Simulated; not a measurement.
**NbC: stress in a strained cell**

Aim: deform NbC (equal xx and yy strain of -1 %) and compute stress, forces and field gradients with LAPW, PAW and all-electron datasets made for the crystal.

Program: an electronic-structure code. Level of theory: DFT PBEsol, scalar-relativistic. These are calculated values, not measurements.

## (1) Starting point

It takes space group Fm-3m (No. 225, cubic). The conventional cell has a = 4.400 Å, b = 4.400 Å, c = 4.400 Å, α = 90.00°, β = 90.00°, γ = 90.00°. Around Nb (site symmetry m-3m) lie 6 C at 2.20 Å. C (site symmetry m-3m) is surrounded by 6 Nb at 2.20 Å.

As a file:

```cif
data_structure
_symmetry_space_group_name_H-M 'P 1'
_symmetry_Int_Tables_number 1
_cell_length_a 3.1113
_cell_length_b 3.1113
_cell_length_c 3.1113
_cell_angle_alpha 60.000
_cell_angle_beta 60.000
_cell_angle_gamma 60.000
_cell_volume 21.30
loop_
_atom_site_label
_atom_site_type_symbol
_atom_site_fract_x
_atom_site_fract_y
_atom_site_fract_z
_atom_site_occupancy
Nb1 Nb 0.00000 0.00000 0.00000 1
C1 C 0.50000 0.50000 0.50000 1
```

Atoms are numbered in the order of the input: Nb1, C2.

## (2) The deformed structure

Space group Fm-3m before, I4/mmm after.

## (3) LAPW, all electrons

Contents of input.yaml:

```yaml
crystal:
  lattice:
    - [0.0, 2.178, 2.2]
    - [2.178, 0.0, 2.2]
    - [2.178, 2.178, 0.0]
  atoms:
    - { symbol: Nb, position: [0.0, 0.0, 0.0] }
    - { symbol: C, position: [0.5, 0.5, 0.5] }
kpoints:
  mp_grid: { grid: [14, 14, 14] }
  band_path:
    path:
      - [0.0, 0.0, 0.0]
      - [0.0, 0.5, 0.5]
      - [0.25, 0.75, 0.5]
      - [0.0, 0.5, 0.0]
      - [0.0, 0.0, 0.0]
      - [0.5, 0.5, 0.0]
      - [0.3725125, 0.6274875, 0.0]
      - [-0.3725125, 0.3725125, 0.0]
      - [0.0, 0.0, 0.0]
    npoints: 5
scf:
  occupations: { method: fermi_dirac, width: 0.08 }
hamiltonian:
  xc: pbesol
  pseudopotentials: { kind: all_electron, lapw: { basis_error: 0.00025 } }
output:
  forces: true
  stress: true
  eigenvalues: true
```

Launch:

```console
> dft run input.yaml --threads 1 --pin off --max-ram 3072MiB --backend cpu --events-out ev --progress --plain --runs-dir out
```

The log of the run:

```text
LAPW: plane waves up to 9.607 Å⁻¹, error target 2.5e-4 eV per atom; small_component_spin mean_spin; C in spheres of 0.964 Å, 6 of its electrons in bands, Dirac shells []; Nb in spheres of 1.214 Å, 31 of its electrons in bands, Dirac shells []
Engine: dft
Pseudopotentials: kind: all_electron
Pseudopotential: Nb, LAPW, valence charge 31, Koelling and Harmon's equation, gaussian nucleus
Pseudopotential: C, LAPW, valence charge 6, Koelling and Harmon's equation, gaussian nucleus
Functional definition: PBEsol
  exchange = pbesol_x
  correlation = pbesol_c
Crystal: 2 atoms, lattice volume = 20.872 Å³
Basis set: ecut = 351.61021984023483 eV, 331 PW (Γ), exchange–correlation at level 2
Bands: 23, of which v1, the nominal top of the filled ones, is band 19 counted from 1 (18 counted from 0)
Symmetry: 16 space group operations
Space group: I4/mmm (ITA 139), of the structure as read, at distance tolerance 2.8e-5 Å
k-points: 244 of 2744
Non-local potential: Nb, projectors of the file, none
Non-local potential: C, projectors of the file, none
Initial density: superposition of atomic densities (chi_scale 0.1, normalization cell, long waves kept (reshape's long-wave potential 0.00 eV rms))
Initial wavefunctions: plane waves of lowest kinetic energy (no species holds an atomic orbital)
Functional: x = pbesol(κ = 0.804, μ = 0.12345679012345678), c = pbesol(β = 0.046)
iter 1 solved again at ethr=2.40e-2 eV; its pass at ethr=1.00e-1 eV (dr2=8.87e0 eV) is discarded
SCF iter   1: F=—  HF=-104926.264897 eV  |F-HF|=—  |Δ(HF+E_count)|=         —  Δρ=1.84e-1  dr2=8.87e0  ethr=2.40e-2  ⟨swp⟩=2.0  Hψ=35956  notcnv=0
preconditioner: auto → Kerker (q_TF=auto, 3.001 Å⁻¹)  [metal: Δε(μ)=0.004 eV  Ē_g=20.564 eV  σ=0.080 eV  W_gap=0.01  n_scr=14 (ndim 8)  ℏωp=31.5 eV  f_vac=0.000  D(μ)=0.71/eV (n_scr^D=0)]
iter 2 solved again at ethr=6.81e-4 eV; its pass at ethr=2.40e-2 eV (dr2=2.52e-1 eV) is discarded
SCF iter   2: F=—  HF=-104922.759999 eV  |F-HF|=—  |Δ(HF+E_count)|=    3.50e0  Δρ=3.39e-2  dr2=2.52e-1  ethr=6.81e-4  ⟨swp⟩=2.0  Hψ=62626  notcnv=0
automatic band count: the SCF goes on with 27 bands, as 23 were too few: the levels above may hold too much charge
SCF iter   3: F=—  HF=-104922.751794 eV  |F-HF|=—  |Δ(HF+E_count)|=         —  Δρ=3.58e-2  dr2=3.60e-1  ethr=6.81e-4  ⟨swp⟩=2.0  Hψ=19684  notcnv=0
the basis was enlarged: its passes take 231.8 KiB over the memory plan, 1 of 1 planned eigensolver slots
SCF iter   4: F=—  HF=-104922.714223 eV  |F-HF|=—  |Δ(HF+E_count)|=   3.76e-2  Δρ=6.26e-3  dr2=6.37e-3  ethr=6.81e-4  ⟨swp⟩=2.0  Hψ=18638  notcnv=0
SCF iter   5: F=—  HF=-104922.707703 eV  |F-HF|=—  |Δ(HF+E_count)|=   6.52e-3  Δρ=2.52e-3  dr2=1.25e-3  ethr=1.72e-5  ⟨swp⟩=2.0  Hψ=18271  notcnv=0
SCF iter   6: F=—  HF=-104922.707504 eV  |F-HF|=—  |Δ(HF+E_count)|=   2.00e-4  Δρ=1.09e-3  dr2=2.92e-4  ethr=3.37e-6  ⟨swp⟩=2.0  Hψ=18270  notcnv=0
SCF iter   7: F=—  HF=-104922.707461 eV  |F-HF|=—  |Δ(HF+E_count)|=   4.29e-5  Δρ=2.46e-4  dr2=1.21e-5  ethr=7.90e-7  ⟨swp⟩=2.0  Hψ=18270  notcnv=0
SCF iter   8: F=—  HF=-104922.707456 eV  |F-HF|=—  |Δ(HF+E_count)|=   4.47e-6  Δρ=5.70e-5  dr2=6.67e-7  ethr=3.27e-8  ⟨swp⟩=2.0  Hψ=18270  notcnv=0
SCF iter   9: F=—  HF=-104922.707456 eV  |F-HF|=—  |Δ(HF+E_count)|=   2.92e-7  Δρ=2.51e-5  dr2=1.52e-7  ethr=1.80e-9  ⟨swp⟩=2.0  Hψ=18270  notcnv=0
SCF iter  10: F=-104922.707456 eV  HF=-104922.707456 eV  |F-HF|=3.70e-9  |Δ(HF+E_count)|=   4.76e-8  Δρ=5.27e-6  dr2=5.87e-9  ethr=4.12e-10  ⟨swp⟩=2.0  Hψ=18270  notcnv=0
SCF 1 converged in 10 iterations: F = -104922.707456 eV  dr2 = 5.87e-9
NSCF: frozen V_eff on 41 k-points
SCF converged after 10 iterations
Free energy (F): -104922.707456 eV
Harris-Foulkes:  -104922.707456 eV  (|F-HF|=3.70e-9)
Internal energy: -104922.693957 eV  (E = F + TS)
E sigma→0 (E₀):  -104922.700706 eV
Entropy (-TS):   -0.013499 eV (-6.749 meV/atom)
Fermi energy:    22.103862 eV
--- Per-component energies (eV) ---
  E_band       = -4927.176063
  E_kinetic    = 108509.968426
  E_xc         = -3327.450823
  E_electrostatic = -210105.211560  (all electrons and nuclei)
  E_smearing   = -0.013499  (= −TS)
  E_closure    = 0.000000  (closes the sum)
  E_atoms      = -104900.971647  (free atoms, spherical and without spin; not in F)
  Σ components = -104922.707456   (vs F -104922.707456, Δ=0.00e0)
  Basis errors (estimates in eV, not in F): energy 8.9e-5 per atom: plane waves 8.4e-5 (4.8e-5 summed), levels above the bands 1.4e-94, relativity 9.7e-9, radial functions 5.0e-6, core shells 5.3e-13; eigenvalues (radial functions only) 4.9e-6; not estimated: angular momenta, meshes, grids; target (lapw.basis_error) 2.5e-4; muffin-tin radii C 0.964 Å, Nb 1.214 Å
--- Forces (eV/Å), atoms counted from 1 ---
  atom   1  Nb     0.00000000     0.00000000    -0.00000000
  atom   2  C     -0.00000000    -0.00000000    -0.00000000
  max |Σ_I F_I| component: 1.38e-29 eV/Å
--- Stress (GPa, compression-positive) ---
       21.837296       0.000000      -0.000000
        0.000000      21.837296      -0.000000
       -0.000000      -0.000000      14.457670
  P = ⅓ Tr σ = 19.3774 GPa (193.774 kbar)
--- Band table (eV; the first three rows and the last of 244) ---
  k-point 0: bands = ["-413.1213", "-321.2622", "-321.2580", "-321.2580", "-242.2268", "-171.1254", "-171.1254", "-171.1239", "-171.1226", "-171.1196", "-33.4292", "-9.1189", "-9.1186", "-9.1186", "8.3043", "20.5296", "20.6484", "20.6484", "21.7497", "21.8187", "21.8187", "22.4053", "22.5305", "30.5081", "31.9255", "45.4366", "45.4366"]
  k-point 1: bands = ["-413.1213", "-321.2622", "-321.2580", "-321.2580", "-242.2268", "-171.1254", "-171.1254", "-171.1239", "-171.1226", "-171.1196", "-33.4220", "-9.1769", "-9.1244", "-9.1234", "8.4491", "20.0019", "20.3110", "20.3958", "21.1272", "21.1674", "22.1471", "23.5945", "23.7150", "30.7406", "32.2759", "44.3487", "44.8108"]
  k-point 2: bands = ["-413.1213", "-321.2622", "-321.2580", "-321.2580", "-242.2268", "-171.1254", "-171.1254", "-171.1239", "-171.1226", "-171.1196", "-33.4018", "-9.3372", "-9.1399", "-9.1366", "8.8643", "18.9094", "19.3165", "19.3806", "21.3459", "21.3827", "22.6058", "25.1968", "25.3368", "31.3078", "33.2154", "42.4722", "43.1630"]
  k-point 243: bands = ["-413.1213", "-321.2622", "-321.2580", "-321.2580", "-242.2268", "-171.1254", "-171.1254", "-171.1239", "-171.1226", "-171.1196", "-33.2369", "-10.0644", "-9.4756", "-9.4756", "9.5719", "17.4669", "18.1502", "20.8058", "20.8058", "24.2892", "25.6930", "25.6930", "29.3298", "33.0572", "34.7145", "40.7189", "40.7189"]
```

Run time: 50 s. Hardware: 1 thread of Intel Xeon Platinum 8488C (Sapphire Rapids), shared host; peak memory 0.86 GiB.

Result: pressure 19.38 GPa; no gap.

(Continued in part 2 of 2.)
